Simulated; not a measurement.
**Ge₂H₄ (triplet): correlated methods under varied settings at a displaced geometry (v1)**

Aim: run Ge₂H₄ (triplet) at one geometry under a spread of methods and options, and see what each costs and gives.

Computed with an electronic-structure code, Gaussian basis. Level: the settings change from run to run.

15 further runs of the same task are left out: 4 that didn't finish, 11 set aside as unsound or not needed.

**1. What is computed**

The geometry is a PBE0/def2-TZVP stationary point (not a proven minimum) with its atoms shifted at random (size 0.040 Å). No spin-orbit coupling is included. The filled d shell of Ge may be among the frozen orbitals whatever the setting's name suggests; the logs give the count.

6 atoms, charge 0, spin multiplicity 3.

Atoms are counted from 1 here; the program's logs count them from 0.

Bond lengths: Ge1–Ge2 2.466 Å, Ge1–H3 1.545 Å, Ge1–H4 1.583 Å, Ge2–H5 1.630 Å, Ge2–H6 1.575 Å. Angles: Ge2–Ge1–H3 110.0°, Ge2–Ge1–H4 110.0°, H3–Ge1–H4 110.5°, Ge1–Ge2–H5 112.7°, Ge1–Ge2–H6 112.7°, H5–Ge2–H6 103.6°.

**2. CCSD(T) on UHF/cc-pVDZ**

Contents of in.yaml:

```yaml
crystal:
  periodic: [false, false, false]
  atoms:
    - {symbol: Ge, position_ang: [0.020521, 0.007829, 1.234341]}
    - {symbol: Ge, position_ang: [0.019688, -0.008313, -1.232058]}
    - {symbol: H, position_ang: [-0.642106, 1.303279, 1.753382]}
    - {symbol: H, position_ang: [-0.744883, -1.264100, 1.783185]}
    - {symbol: H, position_ang: [-0.787267, 1.256644, -1.869165]}
    - {symbol: H, position_ang: [-0.723557, -1.260939, -1.831981]}
basis:
  gaussian: {orbitals: cc-pVDZ}
magnetization: {spin_polarized: true, initial_magnetization: 2}
correlation: {method: ccsd_t, electrons: outside_noble_gas}
scf: {lower_state_search: off}
output: {forces: true}
```

Started as:

```bash
$ dft run in.yaml --threads 1 --pin off --events-out ev --progress --plain --max-ram 2393MiB
```

The program printed (excerpt; [...] marks lines left out):

```text
Functional definition: HF
  name "HF"
  cite "Fock, Z. Phys. 61, 126 (1930) doi:10.1007/BF01340294"
  parent pbe
[...]
826 factors; integrals over basis functions are off by at most 1.1e-3 eV
[...]
mean field -113007.14248506 eV, -4152.9358873335 hartree, gradient 4.4e-6 eV, S^2 2.009895; 0 other end points of the search recorded, 0 dependent functions left out
28 core orbitals not correlated: weight in the atoms' cores, before any rotation towards them, 0.999 or more for the frozen orbitals, at most 0.000 for the correlated occupied ones
reference -113007.14248506 eV, -4152.9358873335 hartree; 7, 5 occupied and 39, 41 virtual orbitals, 826 factors
second order -4.41027032 eV of doubles, -0.00000000 eV of singles
cycle   1  -5.22606409 eV  change   -8.2e-1 eV  update   7.2e-2
[...]
cycle  12  -5.54808540 eV  change   -3.6e-7 eV  update   1.7e-6
perturbative correction -0.13959418 eV, -0.0051299917 hartree
[...]
Total energy: -113012.83016464 eV, -4153.1449057029 hartree
Atom 0 at     0.020521     0.007829     1.234341 Å, force    -0.113479    -0.464969     0.160451 eV/Å
Atom 1 at     0.019688    -0.008313    -1.232058 Å, force    -0.682923     0.534728    -0.861871 eV/Å
Atom 2 at    -0.642106     1.303279     1.753382 Å, force    -0.098551     0.087843     0.143839 eV/Å
Atom 3 at    -0.744883    -1.264100     1.783185 Å, force     0.164308     0.385416    -0.062114 eV/Å
Atom 4 at    -0.787267     1.256644    -1.869165 Å, force     0.534634    -0.673956     0.450987 eV/Å
Atom 5 at    -0.723557    -1.260939    -1.831981 Å, force     0.196011     0.130939     0.168707 eV/Å
Dipole moment:     0.077507    -0.005124     0.066690 e Å
Checks for a lower state left out: starts, cluster_reference, orbital_swaps, neighbouring_geometries, increment
```

Wall time 9 s (1 thread of Arm Neoverse V2, shared host); peak memory 0.26 GiB.

From the report: ⟨S²⟩ of the determinant 2.010 (pure triplet: 2.00); correlation -5.6877 eV; T1 0.013; largest double amplitude 0.03.

**3. CCSD on ROHF/6-31G**

in.yaml, as its differences from that of step 2:

```diff
@@ -10,6 +10,6 @@
 basis:
-  gaussian: {orbitals: cc-pVDZ}
-magnetization: {spin_polarized: true, initial_magnetization: 2}
-correlation: {method: ccsd_t, electrons: outside_noble_gas}
-scf: {lower_state_search: off}
+  gaussian: {orbitals: 6-31G}
+magnetization: {spin_polarized: false, initial_magnetization: 2}
+correlation: {method: ccsd, electrons: outside_noble_gas}
+scf: {lower_state_search: full}
 output: {forces: true}
```

The command is unchanged.

The program printed (excerpt; [...] marks lines left out):

```text
Functional definition: HF
  name "HF"
  cite "Fock, Z. Phys. 61, 126 (1930) doi:10.1007/BF01340294"
  parent pbe
[...]
628 factors; integrals over basis functions are off by at most 4.0e-4 eV
[...]
mean field -112989.79344159 eV, -4152.2983217456 hartree, gradient 3.7e-6 eV, S^2 2.000000; 5 other end points of the search recorded, 0 dependent functions left out
[...]
28 core orbitals not correlated: weight in the atoms' cores, before any rotation towards them, 0.999 or more for the frozen orbitals, at most 0.001 for the correlated occupied ones
reference -112989.79344159 eV, -4152.2983217456 hartree; 7, 5 occupied and 31, 33 virtual orbitals, 628 factors
second order -2.42560240 eV of doubles, -0.02404267 eV of singles
cycle   1  -3.03378831 eV  change   -5.8e-1 eV  update   6.9e-2
[...]
cycle  12  -3.34187094 eV  change   -2.7e-7 eV  update   1.4e-6
[...]
Total energy: -112993.13531253 eV, -4152.4211332376 hartree
Atom 0 at     0.020521     0.007829     1.234341 Å, force     0.058510    -0.446722     0.084206 eV/Å
Atom 1 at     0.019688    -0.008313    -1.232058 Å, force    -0.459338     0.512198    -0.735272 eV/Å
Atom 2 at    -0.642106     1.303279     1.753382 Å, force    -0.170315     0.301025     0.234469 eV/Å
Atom 3 at    -0.744883    -1.264100     1.783185 Å, force     0.065229     0.158896     0.036383 eV/Å
Atom 4 at    -0.787267     1.256644    -1.869165 Å, force     0.411217    -0.436007     0.325901 eV/Å
Atom 5 at    -0.723557    -1.260939    -1.831981 Å, force     0.094696    -0.089389     0.054312 eV/Å
Dipole moment:     0.056953    -0.005515     0.068642 e Å
```

Wall time 6.5 s (1 thread of Arm Neoverse V2, shared host).

From the report: correlation -3.3419 eV; T1 0.013; largest double amplitude 0.03.

**4. CISD/cc-pVDZ**

in.yaml, as its differences from that of step 3:

```diff
@@ -10,6 +10,5 @@
 basis:
-  gaussian: {orbitals: 6-31G}
+  gaussian: {orbitals: cc-pVDZ}
 magnetization: {spin_polarized: false, initial_magnetization: 2}
-correlation: {method: ccsd, electrons: outside_noble_gas}
-scf: {lower_state_search: full}
-output: {forces: true}
+correlation: {active_space: {ras: {orbitals: [5, 2, 39], electrons: 12, max_holes: 2, max_particles: 2}, fixed_orbitals: true}}
+scf: {lower_state_search: off}
```

Same command.

The program printed:

```text
Functional definition: HF
  name "HF"
  cite "Fock, Z. Phys. 61, 126 (1930) doi:10.1007/BF01340294"
  parent pbe
  exchange = exact_x
  correlation = 0
these checks for a lower state are left out or cut short: stability, starts, cluster_reference, orbital_swaps, neighbouring_geometries, increment
826 factors; integrals over basis functions are off by at most 1.1e-3 eV
mean field evaluation 1: about -113006.0113 eV, gradient 1.0e1 eV
mean field evaluation 2: about -113006.0159 eV, gradient 1.0e1 eV
mean field evaluation 4: about -113007.0298 eV, gradient 1.1e0 eV
mean field evaluation 8: about -113007.0409 eV, gradient 2.1e-3 eV
mean field -113007.04092475 eV, -4152.9321550611 hartree, gradient 2.2e-6 eV, S^2 2.000000; 0 other end points of the search recorded, 0 dependent functions left out
reference -113007.04092475 eV, -4152.9321550611 hartree; 35, 33 occupied and 39, 41 virtual orbitals, 826 factors
state -113012.21675279 eV, -4153.1223632331 hartree
Total energy: -113012.21675279 eV, -4153.1223632331 hartree
Checks for a lower state left out: stability, starts, cluster_reference, orbital_swaps, neighbouring_geometries, increment
```

Wall time 4.3 s (1 thread of Arm Neoverse V2, shared host).

From the report: 333,226 determinants.

**5. MP2 on UHF/cc-pVDZ**

in.yaml, as its differences from that of step 4:

```diff
@@ -11,4 +11,6 @@
   gaussian: {orbitals: cc-pVDZ}
-magnetization: {spin_polarized: false, initial_magnetization: 2}
-correlation: {active_space: {ras: {orbitals: [5, 2, 39], electrons: 12, max_holes: 2, max_particles: 2}, fixed_orbitals: true}}
-scf: {lower_state_search: off}
+magnetization: {spin_polarized: true, initial_magnetization: 2}
+correlation: {method: mp2, electrons: outside_noble_gas}
+accuracy: high
+scf: {lower_state_search: light}
+output: {forces: true}
```

The command is unchanged.

The program printed (excerpt; [...] marks lines left out):

```text
Functional definition: HF
  name "HF"
  cite "Fock, Z. Phys. 61, 126 (1930) doi:10.1007/BF01340294"
  parent pbe
[...]
1631 factors; integrals over basis functions are off by at most 4.4e-9 eV
[...]
mean field -113007.14265456 eV, -4152.9358935627 hartree, gradient 1.9e-8 eV, S^2 2.009895; 0 other end points of the search recorded, 0 dependent functions left out
28 core orbitals not correlated: weight in the atoms' cores, before any rotation towards them, 0.999 or more for the frozen orbitals, at most 0.000 for the correlated occupied ones
reference -113007.14265456 eV, -4152.9358935627 hartree; 7, 5 occupied and 39, 41 virtual orbitals, 1631 factors
second order -4.41031826 eV of doubles, -0.00000000 eV of singles
[...]
Total energy: -113011.55297282 eV, -4153.0979697694 hartree
Atom 0 at     0.020521     0.007829     1.234341 Å, force    -0.246504    -0.469947     0.158578 eV/Å
Atom 1 at     0.019688    -0.008313    -1.232058 Å, force    -0.842373     0.546175    -0.889860 eV/Å
Atom 2 at    -0.642106     1.303279     1.753382 Å, force    -0.039229    -0.021506     0.097846 eV/Å
Atom 3 at    -0.744883    -1.264100     1.783185 Å, force     0.237573     0.499978    -0.114476 eV/Å
Atom 4 at    -0.787267     1.256644    -1.869165 Å, force     0.621010    -0.789797     0.519793 eV/Å
Atom 5 at    -0.723557    -1.260939    -1.831981 Å, force     0.269522     0.235097     0.228119 eV/Å
Dipole moment:     0.085179    -0.005475     0.068716 e Å
```

Wall time 11 s (1 thread of Arm Neoverse V2, shared host); peak memory 0.31 GiB.

From the report: ⟨S²⟩ of the determinant 2.010 (pure triplet: 2.00).

**6. All runs side by side**

Where basis and cores are those of an earlier UCCSDT(Q)/cc-pVDZ run (-113012.8691 eV), and the state is the same kind, the miss against it is given.

| level | correlated | functions | energy (eV) | from UCCSDT(Q) (meV) | time |
| --- | --- | --- | --- | --- | --- |
| CCSD(T) on UHF/cc-pVDZ | outside noble gas | 74 | -113012.8302 | 38.9 | 9 s |
| CCSD on ROHF/6-31G | outside noble gas | 66 | -112993.1353 |  | 6.5 s |
| CISD/cc-pVDZ | outside noble gas | 74 | -113012.2168 | 652.3 | 4.3 s |
| MP2 on UHF/cc-pVDZ | outside noble gas | 74 | -113011.5530 | 1316.1 | 11 s |

**7. What came out**

| quantity | value |
| --- | --- |
| runs | 4 |
| quickest | CISD/cc-pVDZ, 4.3 s |
| slowest | MP2 on UHF/cc-pVDZ, 11 s |

What this shows: Total energies in different bases, with other cores or another treatment of relativity can't be set against each other. MP2 on UHF/cc-pVDZ took 3 times as long as CISD/cc-pVDZ; the jobs differ in more than the method. Among the correlated runs with a miss given, it spans +39 to +1316 meV.
